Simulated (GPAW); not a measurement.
# CaTlCl₃ with GLLB-SC from a Python script

These are simulated results from GPAW 26.7.0, not measurements. The cell began as a database structure and was relaxed with r2SCAN in plane waves (unnamed code). It may be hypothetical. All runs are without spin polarisation.

The symmetry is R3m (No. 160, trigonal); conventional cell a = 7.552 Å, c = 9.500 Å, 31.28 Å³ an atom. Ca is surrounded by 6 Cl at 2.68–2.72 Å; Tl is surrounded by 3 Cl at 3.17 Å; Cl is surrounded by 2 Ca at 2.68–2.72 Å and 1 Tl at 3.17 Å.

GLLB-SC is a model potential. Its fundamental gap is the Kohn-Sham gap plus a derivative discontinuity, which the script evaluates at the band edges among the listed k points. Its total energy isn't variational and serves nothing here.

Input script:

```python
import json
from ase import Atoms
from gpaw import GPAW, PW, FermiDirac

atoms = Atoms(['Ca', 'Tl', 'Cl', 'Cl', 'Cl'],
              cell=[[3.84449071, -3.77588155, -0.0476096], [3.84449071, 3.77588155, -0.0476096], [-0.0690961, 0.0, 5.38833658]],
              scaled_positions=[[0.497818242, 0.497818242, 0.517925221], [0.067127074, 0.067127074, 0.948739726], [-0.004882102, 0.477095425, 0.538626679], [0.47712436, 0.47712436, 0.020616695], [0.477095425, -0.004882102, 0.538626679]],
              pbc=True)
calc = GPAW(mode=PW(400), xc='GLLBSC', kpts={'size': (4, 4, 4), 'gamma': True},
            occupations=FermiDirac(0.02), maxiter=100, legacy_gpaw=True, txt='gpaw.txt')
atoms.calc = calc
res = {'energy': atoms.get_potential_energy(force_consistent=True)}
res['electrons'] = calc.get_number_of_electrons()
res['k'] = calc.get_ibz_k_points().tolist()
res['levels'] = [calc.get_eigenvalues(kpt=i).tolist() for i in range(len(res['k']))]
points = [[0.0, 0.0, 0.0], [0.5, 0.5, -0.5], [0.482607, 0.517393, -0.5], [-0.482615, 0.49997, -0.482605], [1.6e-05, 0.500005, -1e-06], [-0.491292, 0.491292, 0.0], [-4e-06, 0.508681, -0.491303], [-5e-06, 0.499984, -0.499999]]
bands = calc.fixed_density(kpts=points, symmetry='off', nbands=round(res['electrons']) // 2 + 6, convergence={'bands': -2}, txt='bands.txt')
res['points'] = [bands.get_eigenvalues(kpt=i).tolist() for i in range(len(points))]
homo, lumo = bands.get_homo_lumo()
potential = calc.hamiltonian.xc.response.calculate_discontinuity_potential(homo, lumo)
res['discontinuity'] = bands.hamiltonian.xc.response.calculate_discontinuity(potential)
json.dump(res, open('results.json', 'w'))
print('free energy (eV):', round(res['energy'], 5))
```

Command: `python run.py`. It took 97 s on 1 thread of Arm Neoverse V1, with other jobs on the host, peak memory 0.25 GiB.

The log gpaw.txt, trimmed of paths, versions and times, then the last line on the terminal. An iter line gives the energy in eV and the logarithms of the changes of orbitals (plane waves alone) and density (c: converged):

```
___ ___ ___ _ _ _
 |   |   |_  | | | |

 | | | | | . | | | |

 |__ |  _|___|_____|  26.7.0
 |___|_|

Input parameters:
  kpts: {gamma: True,
         size: (4, 4, 4)}
  maxiter: 100
  mode: {ecut: 400.0,
         name: pw}
  occupations: {fixmagmom: False,
                name: fermi-dirac,
                width: 0.02}
  xc: GLLBSC

System changes: positions, numbers, cell, pbc, initial_charges, initial_magmoms

Initialize ...

species:
  Ca:
    name:    Calcium
    Z:       20.0
    valence: 10
    core:    10
    charge:  0.0  # [|e|]
    compensation charges:
      type: gauss
      rc: 0.37  # [Å]
      lmax: 2
    cutoffs:
      filter: 2.10  # [Å]
      core: 1.17  # [Å]
    projectors
    | kind |    occ | energy [eV] | rcut [Å] |

    |------|--------|-------------|----------|

    |   3s |  2.000 |     -47.199 |    1.175 |

    |   4s |  2.000 |      -5.401 |    1.175 |

    |   3p |  6.000 |     -27.958 |    1.154 |

    |    p |        |      -0.747 |    1.154 |

    |    d |        |       0.000 |    0.937 |

    Using partial waves for Ca as LCAO basis

  Tl:
    name:    Thallium
    Z:       81.0
    valence: 13
    core:    68
    charge:  0.0  # [|e|]
    compensation charges:
      type: gauss
      rc: 0.38  # [Å]
      lmax: 2
    cutoffs:
      filter: 2.11  # [Å]
      core: 2.55  # [Å]
    projectors
    | kind |    occ | energy [eV] | rcut [Å] |

    |------|--------|-------------|----------|

    |   6s |  2.000 |      -9.910 |    1.212 |

    |   6p |  1.000 |      -2.880 |    1.270 |

    |   5d | 10.000 |     -16.502 |    1.191 |

    |    s |        |      17.302 |    1.212 |

    |    p |        |      24.332 |    1.270 |

    |    d |        |      10.709 |    1.191 |

    Using partial waves for Tl as LCAO basis

  Cl:
    name:    Chlorine
    Z:       17.0
    valence: 7
    core:    10
    charge:  0.0  # [|e|]
    compensation charges:
      type: gauss
      rc: 0.25  # [Å]
      lmax: 2
    cutoffs:
      filter: 1.40  # [Å]
      core: 1.49  # [Å]
    projectors
    | kind |    occ | energy [eV] | rcut [Å] |

    |------|--------|-------------|----------|

    |   3s |  2.000 |     -24.525 |    0.794 |

    |   3p |  5.000 |     -12.463 |    0.794 |

    |    s |        |       2.686 |    0.794 |

    |    p |        |      14.748 |    0.794 |

    |    d |        |       0.000 |    0.794 |

    Using partial waves for Cl as LCAO basis

Reference energy: -605994.096934  # eV

Spin-paired calculation

Convergence criteria:
 Maximum [total energy] change in last 3 cyles: 0.0005 eV / valence electron
 Maximum integral of absolute [dens]ity change: 0.0001 electrons / valence electron
 Maximum integral of absolute [eigenst]ate change: 4e-08 eV^2 / valence electron
 Maximum number of scf [iter]ations: 100
 (Square brackets indicate name in SCF output, whereas a 'c' in
 the SCF output indicates the quantity has converged.)

Symmetries present (total): 2

  ( 1  0  0)  ( 0  1  0)
  ( 0  1  0)  ( 1  0  0)
  ( 0  0  1)  ( 0  0  1)

64 k-points: 4 x 4 x 4 Monkhorst-Pack grid + [1/8,1/8,1/8]
24 k-points in the irreducible part of the Brillouin zone
       k-points in crystal coordinates                weights
   0:     0.00000000    0.00000000    0.00000000          1/64
   1:     0.00000000    0.00000000    0.25000000          2/64
   2:     0.00000000    0.00000000    0.50000000          1/64
   3:     0.25000000   -0.25000000    0.00000000          2/64
   4:     0.25000000   -0.25000000    0.25000000          4/64
   5:     0.25000000   -0.25000000    0.50000000          2/64
   6:     0.25000000    0.00000000   -0.25000000          4/64
   7:     0.25000000    0.00000000    0.00000000          4/64
   8:     0.25000000    0.00000000    0.25000000          4/64
   9:     0.25000000    0.00000000    0.50000000          4/64
          ...
  23:     0.50000000    0.50000000    0.50000000          1/64

Wave functions: Plane wave expansion
  Cutoff energy: 400.000 eV
  Number of coefficients (min, max): 2820, 2866
  Pulay-stress correction: 0.000000 eV/Ang^3 (de/decut=0.000000)
  Using FFTW library
  ScaLapack parameters: grid=1x1, blocksize=None
  Wavefunction extrapolation:
    Improved wavefunction reuse through dual PAW basis

Occupation numbers: Fermi-Dirac:
  width: 0.0200  # eV

Eigensolver
   Davidson(niter=2)

Densities:
  Coarse grid: 25*25*25 grid
  Fine grid: 50*50*50 grid
  Total Charge: 0.000000

Density mixing:
  Method: separate
  Backend: msr1
  Linear mixing parameter: 0.05
  old densities: 10
  Width of damping distribution: 1.1
  Damping of long wavelength oscillations: 20

Hamiltonian:
  XC and Coulomb potentials evaluated on a 50*50*50 grid
  Using the GLLBSC Exchange-Correlation functional
  External potential:
    NoExternalPotential

XC parameters: GLLBSC functional being used consists of
  -----------------------------------------------------------------------
  | Weight | Module     | Description                                   |

  -----------------------------------------------------------------------
  |  1.000 | SCREENING  | GGA_X_PBE_SOL with 2 nearest neighbor stencil |

  |  1.000 | RESPONSE   | eps=0.0500 eV                                 |

  |  1.000 | XC         | GGA_C_PBE_SOL with 2 nearest neighbor stencil |

  -----------------------------------------------------------------------

Memory estimate:
  Process memory now: 114.66 MiB
  Calculator: 56.23 MiB
    Density: 10.02 MiB
      Arrays: 3.10 MiB
      Localized functions: 4.54 MiB
      Mixer: 2.38 MiB
    Hamiltonian: 2.15 MiB
      Arrays: 2.03 MiB
      XC: 0.00 MiB
      Poisson: 0.00 MiB
      vbar: 0.12 MiB
    Wavefunctions: 44.06 MiB
      Arrays psit_nG: 27.29 MiB
      Eigensolver: 1.46 MiB
      Projections: 0.67 MiB
      Projectors: 13.00 MiB
      PW-descriptor: 1.65 MiB

Total number of cores used: 1

Number of atoms: 5
Number of atomic orbitals: 26
Number of bands in calculation: 26
Number of valence electrons: 44
Bands to converge: occupied

... initialized

Initializing position-dependent things.

Density initialized from atomic densities
Creating initial wave functions:
  26 bands from LCAO basis set
Positions:
   0 Ca     3.791929   -0.000000    2.743354    ( 0.0000,  0.0000,  0.0000)
   1 Tl     0.450585    0.000000    5.105737    ( 0.0000,  0.0000,  0.0000)
   2 Cl     1.778203    1.819890    2.879820    ( 0.0000,  0.0000,  0.0000)
   3 Cl     3.667176   -0.000000    0.065658    ( 0.0000,  0.0000,  0.0000)
   4 Cl     1.778203   -1.819890    2.879820    ( 0.0000,  0.0000,  0.0000)

Unit cell:
           periodic     x           y           z      points  spacing
  1. axis:    yes    3.844491   -3.775882   -0.047610    25     0.2155
  2. axis:    yes    3.844491    3.775882   -0.047610    25     0.2155
  3. axis:    yes   -0.069096    0.000000    5.388337    25     0.2155

  Lengths:   5.388846   5.388846   5.388780
  Angles:   91.030331  91.030331  88.963923

Effective grid spacing dv^(1/3) = 0.2155

iter:   1   -23.661839
iter:   2   -21.799296   -0.79  -1.19
iter:   3   -21.202030   -1.21  -1.23
iter:   4   -20.589723   -1.78  -1.42
iter:   5   -20.418916   -2.21  -1.44
iter:   6   -19.992572   -2.81  -1.81
iter:   7   -20.049917   -3.00  -2.12
iter:   8   -19.852494   -3.32  -2.04
iter:   9   -19.844306   -3.85  -2.46
iter:  10   -19.812369   -4.18  -2.61
iter:  11   -19.799224   -4.87  -3.20
iter:  12   -19.800178c  -5.46  -3.73
iter:  13   -19.802440c  -6.21  -3.85
iter:  14   -19.804271c  -7.08  -4.26c
iter:  15   -19.803938c  -7.72c -4.73c

Converged after 15 iterations.

Energy contributions relative to reference atoms: (reference = -605994.096934)

Kinetic:        +41.319675
Potential:      -37.917339
External:        +0.000000
XC:             -22.754335
Entropy (-ST):   -0.000000
Local:           -0.451939
SIC:             +0.000000
--------------------------
Free energy:    -19.803938
Extrapolated:   -19.803938

GLLBSC response reference energy: -1.92241 eV (from HOMO)

Showing only first 2 kpts
 Kpt  Band  Eigenvalues  Occupancy
  0    20     -2.30044    2.00000
  0    21     -2.23287    2.00000
  0    22      4.54411    0.00000
  0    23      4.54436    0.00000

  1    20     -2.34009    2.00000
  1    21     -2.07282    2.00000
  1    22      3.86704    0.00000
  1    23      4.51288    0.00000

Fermi level: 0.99963

Gap: 5.283 eV
Transition (v -> c):
  (s=0, k=2, n=21, [0.00, 0.00, 0.50]) -> (s=0, k=14, n=22, [0.50, 0.00, 0.00])
Direct/indirect transitions are different
Direct gap: 5.283 eV
Transition at: (s=0, k=14, n=21, [0.50, 0.00, 0.00])

gpaw.KohnShamConvergenceError: Did not converge!  See text output for help.
```

The ground state converged, but the later step at fixed density (its log isn't shown) didn't, so the script gives no gap.

Spin-orbit coupling is left out, which matters wherever the heavy atoms make up the band edges.
